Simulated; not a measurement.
# Ga(NCMe)H3 (C2H6GaN): single points with varied inputs

How do the results and run time of Ga(NCMe)H3 (C2H6GaN) respond when the settings are drawn wide?

The runs use an electronic-structure code, Gaussian basis; the settings change from run to run.

## (1) The geometry

An earlier r2SCAN-D4/def2-SVP relaxation fixed the geometry.

10 atoms, charge 0, spin multiplicity 1.

Atoms are counted from 1 here; the program's logs count them from 0.

Bond lengths: Ga1–N2 2.123 Å, Ga1–H8 1.573 Å, Ga1–H9 1.573 Å, Ga1–H10 1.573 Å, N2–C3 1.157 Å, C3–C4 1.447 Å, C4–H5 1.100 Å, C4–H6 1.100 Å, C4–H7 1.100 Å. Angles: N2–Ga1–H8 97.8°, N2–Ga1–H9 97.9°, N2–Ga1–H10 97.8°, H8–Ga1–H9 118.2°, H8–Ga1–H10 118.2°, H9–Ga1–H10 118.2°, Ga1–N2–C3 179.7°, N2–C3–C4 179.9°, C3–C4–H5 109.9°, C3–C4–H6 109.9°, C3–C4–H7 109.9°, H5–C4–H6 109.0°, H5–C4–H7 109.0°, H6–C4–H7 109.0°.

## (2) PBE-QIDH/STO-3G

Options: a grid of angular degree 11, relativity set to scalar, high accuracy.

Contents of in.yaml:

```yaml
crystal:
  periodic: [false, false, false]
  atoms:
    - {symbol: Ga, position_ang: [-0.000747, 0.002186, -2.479011]}
    - {symbol: N, position_ang: [-0.005658, 0.003207, -0.356445]}
    - {symbol: C, position_ang: [-0.002466, 0.001392, 0.800978]}
    - {symbol: C, position_ang: [0.001374, -0.002335, 2.247741]}
    - {symbol: H, position_ang: [-1.031484, -0.036940, 2.625200]}
    - {symbol: H, position_ang: [0.490310, 0.908745, 2.623709]}
    - {symbol: H, position_ang: [0.548427, -0.881969, 2.618521]}
    - {symbol: H, position_ang: [1.558127, 0.003461, -2.687909]}
    - {symbol: H, position_ang: [-0.780305, 1.350433, -2.697898]}
    - {symbol: H, position_ang: [-0.777568, -1.348180, -2.694886]}
basis:
  gaussian: {orbitals: STO-3G, final_grid: {core_spheres: 5, valence_spheres: 4, degree: 11}}
hamiltonian: {xc: {name: PBE-QIDH}, pseudopotentials: {relativity: scalar}}
accuracy: high
scf: {omitted_lower_state_checks: [starts]}
```

Run with:

```bash
$ dft run in.yaml --threads 4 --pin off --events-out ev --progress --plain --max-ram 3916MiB
```

The log of the run:

```text
Functional definition: PBE-QIDH
  name "PBE-QIDH"
  cite "Brémond, Sancho-García, Pérez-Jiménez & Adamo, J. Chem. Phys. 141, 031101 (2014) doi:10.1063/1.4890314"
  cite "Perdew, Burke & Ernzerhof, Phys. Rev. Lett. 77, 3865 (1996) doi:10.1103/PhysRevLett.77.3865"
  parameter a = 3^(-1/3)
  parameter c = 1/3
  exchange = (1 - a)*pbe_x + a*exact_x
  correlation = (1 - c)*pbe_c + c*(mp2_os + mp2_ss)
these checks for a lower state are left out or cut short: starts
669 factors; integrals over basis functions are off by at most 2.9e-8 eV
mean field evaluation 1: about -55752.9306 eV, gradient 3.0e1 eV
mean field evaluation 2: about -55752.9462 eV, gradient 3.0e1 eV
mean field evaluation 4: about -55755.6885 eV, gradient 5.7e0 eV
mean field evaluation 8: about -55755.8103 eV, gradient 1.0e-1 eV
mean field evaluation 16: about -55755.8088 eV, gradient 1.6e-4 eV
mean field -55755.80878046 eV, -2048.9881800374 hartree, gradient 6.0e-8 eV, S^2 0.000000; 0 other end points of the search recorded, 0 dependent functions left out; unrestricted orbitals would lower it
12 core orbitals not correlated: weight in the atoms' cores, before any rotation towards them, 1.000 or more for the frozen orbitals, at most 0.000 for the correlated occupied ones
reference -55755.80878065 eV, -2048.9881800444 hartree; 16, 16 occupied and 11, 11 virtual orbitals, 669 factors
second order -8.89677270 eV of doubles, -0.00000000 eV of singles
Total energy: -55758.77437155 eV, -2049.0971634998 hartree
Relativity: scalar
Checks for a lower state left out: starts
```

Run time: 0.4 s. Hardware: 4 threads of AMD EPYC 7B13, shared host.

## (3) wB97X/6-31G

This run has density fitting with cc-pVTZ-jkfit, relativity set to none.

Changes to in.yaml since step 2:

```diff
@@ -14,5 +14,4 @@
 basis:
-  gaussian: {orbitals: STO-3G, final_grid: {core_spheres: 5, valence_spheres: 4, degree: 11}}
-hamiltonian: {xc: {name: PBE-QIDH}, pseudopotentials: {relativity: scalar}}
-accuracy: high
+  gaussian: {orbitals: 6-31G, fitting: {mean_field: cc-pVTZ-jkfit}}
+hamiltonian: {xc: {name: wB97X}, pseudopotentials: {relativity: none}}
 scf: {omitted_lower_state_checks: [starts]}
```

Launched as before.

The log of the run (excerpt; [...] marks lines left out):

```text
Functional definition: wB97X
  name "wB97X"
  cite "Chai & Head-Gordon, J. Chem. Phys. 128, 084106 (2008) doi:10.1063/1.2834918"
  cite "Becke, J. Chem. Phys. 107, 8554 (1997) doi:10.1063/1.475007"
[...]
  # The coefficients of nought are those of the uniform gas.
[...]
      + exact_x_lr(omega)
[...]
      + integral(e_c_pw_opposite_spin*poly(b97_u_opposite, 1, cos1, cos2, cos3, cos4))
[...]
624 factors; integrals over basis functions are off by at most 2.4e-2 eV
624 factors; integrals over basis functions are off by at most 5.9e-6 eV
[...]
mean field -56028.84274208 eV, -2059.0219930577 hartree, gradient 2.8e-5 eV, S^2 0.000000; 0 other end points of the search recorded, 0 dependent functions left out
reference -56028.84269752 eV, -2059.0219914204 hartree; 28, 28 occupied and 40, 40 virtual orbitals, 624 factors
Total energy: -56028.84269752 eV, -2059.0219914204 hartree
Checks for a lower state left out: starts
```

Wall time 1.1 s (4 threads of AMD EPYC 7B13, shared host).

## (4) CCSD/6-31G

Options: coordinates scaled by 0.96, a grid of angular degree 11, high accuracy.

Contents of in.yaml:

```yaml
crystal:
  periodic: [false, false, false]
  atoms:
    - {symbol: Ga, position_ang: [-0.000717, 0.002098, -2.379850]}
    - {symbol: N, position_ang: [-0.005431, 0.003079, -0.342187]}
    - {symbol: C, position_ang: [-0.002368, 0.001336, 0.768939]}
    - {symbol: C, position_ang: [0.001319, -0.002241, 2.157831]}
    - {symbol: H, position_ang: [-0.990225, -0.035462, 2.520192]}
    - {symbol: H, position_ang: [0.470697, 0.872396, 2.518761]}
    - {symbol: H, position_ang: [0.526490, -0.846690, 2.513780]}
    - {symbol: H, position_ang: [1.495802, 0.003322, -2.580393]}
    - {symbol: H, position_ang: [-0.749093, 1.296415, -2.589982]}
    - {symbol: H, position_ang: [-0.746465, -1.294252, -2.587091]}
basis:
  gaussian: {orbitals: 6-31G, final_grid: {core_spheres: 5, valence_spheres: 4, degree: 11}}
hamiltonian: {xc: {name: HF}}
correlation: {method: ccsd}
accuracy: high
```

The command is unchanged.

The log of the run (excerpt; [...] marks lines left out):

```text
Functional definition: HF
  name "HF"
  cite "Fock, Z. Phys. 61, 126 (1930) doi:10.1007/BF01340294"
  parent pbe
[...]
1529 factors; integrals over basis functions are off by at most 1.5e-8 eV
[...]
mean field -55960.20332741 eV, -2056.4995410942 hartree, gradient 6.1e-8 eV, S^2 0.000000; 0 other end points of the search recorded, 0 dependent functions left out
12 core orbitals not correlated: weight in the atoms' cores, before any rotation towards them, 1.000 or more for the frozen orbitals, at most 0.000 for the correlated occupied ones
reference -55960.20332741 eV, -2056.4995410942 hartree; 16, 16 occupied and 40, 40 virtual orbitals, 1529 factors
second order -13.76372422 eV of doubles, -0.00000000 eV of singles
cycle   1  -13.44210923 eV  change    3.2e-1 eV  update   1.0e-1
[...]
cycle  20  -14.11667351 eV  change   8.9e-11 eV  update   1.4e-9
Total energy: -55974.32000092 eV, -2057.0183192770 hartree
```

Run time: 2.2 s. Hardware: 4 threads of AMD EPYC 7B13, shared host.

T1 0.011.

## (5) CCSD/6-31G*

This run has atoms shaken by 0.15 Å, correlated electrons set to all.

Contents of in.yaml:

```yaml
crystal:
  periodic: [false, false, false]
  atoms:
    - {symbol: Ga, position_ang: [-0.044278, 0.091894, -2.462889]}
    - {symbol: N, position_ang: [-0.131217, 0.156170, -0.299316]}
    - {symbol: C, position_ang: [-0.087183, -0.041004, 1.019795]}
    - {symbol: C, position_ang: [0.277993, -0.003997, 2.227820]}
    - {symbol: H, position_ang: [-1.222776, 0.104332, 2.717607]}
    - {symbol: H, position_ang: [0.725578, 0.667504, 2.742360]}
    - {symbol: H, position_ang: [0.468505, -0.593287, 2.347954]}
    - {symbol: H, position_ang: [1.508088, 0.069389, -2.897397]}
    - {symbol: H, position_ang: [-0.594609, 1.287746, -2.653359]}
    - {symbol: H, position_ang: [-0.713882, -1.380615, -2.715076]}
basis:
  gaussian: {orbitals: "6-31G*"}
hamiltonian: {xc: {name: HF}}
correlation: {method: ccsd, electrons: all}
scf: {omitted_lower_state_checks: [starts]}
```

The command is unchanged.

The log of the run (excerpt; [...] marks lines left out):

```text
Functional definition: HF
  name "HF"
  cite "Fock, Z. Phys. 61, 126 (1930) doi:10.1007/BF01340294"
  parent pbe
[...]
928 factors; integrals over basis functions are off by at most 9.5e-4 eV
[...]
mean field -55946.14331406 eV, -2055.9828451339 hartree, gradient 4.7e-6 eV, S^2 0.000000; 0 other end points of the search recorded, 0 dependent functions left out; unrestricted orbitals would lower it
[...]
reference -55946.14331406 eV, -2055.9828451339 hartree; 28, 28 occupied and 64, 64 virtual orbitals, 928 factors
second order -21.25450032 eV of doubles, -0.00000000 eV of singles
cycle   1  -19.79560574 eV  change     1.5e0 eV  update   1.7e-1
[...]
cycle  12  -21.12855211 eV  change   -3.3e-5 eV  update   1.2e-5
WARN: the results are in doubt because among natural orbitals full CI differs from the method by -0.099 eV
Total energy: -55967.27186618 eV, -2056.7593051026 hartree
In doubt: among natural orbitals full CI differs from the method by -0.099 eV
Checks for a lower state left out: starts
```

Run time: 6 s. Hardware: 4 threads of AMD EPYC 7B13, shared host; peak memory 0.56 GiB.

T1 0.014. The log holds a warning on this run.

## (6) All runs side by side

```
          level  charge  multiplicity  geometry  functions  energy (eV)   time
PBE-QIDH/STO-3G       0             1   relaxed         39   -55758.774  0.4 s
    wB97X/6-31G       0             1   relaxed         68   -56028.843  1.1 s
     CCSD/6-31G       0             1    scaled         68   -55974.320  2.2 s
    CCSD/6-31G*       0             1    shaken         92   -55967.272    6 s
```

## (7) Outcome

```
                                         quantity                   value
                                             runs                       4
                                         quickest  PBE-QIDH/STO-3G, 0.4 s
                                          slowest        CCSD/6-31G*, 6 s
spread of total energies, same state and geometry                270.1 eV
```

In words: Run time spans a factor of 15, from PBE-QIDH/STO-3G to CCSD/6-31G*. The jobs differ in tasks and options as well as level. The totals spread over 270 eV; they can't be compared across methods or bases. Some of these runs are scalar-relativistic and others not, which shifts the totals of all-electron atoms past neon by several eV an atom and more; core potentials, where a basis has them, take the core out of the total altogether.
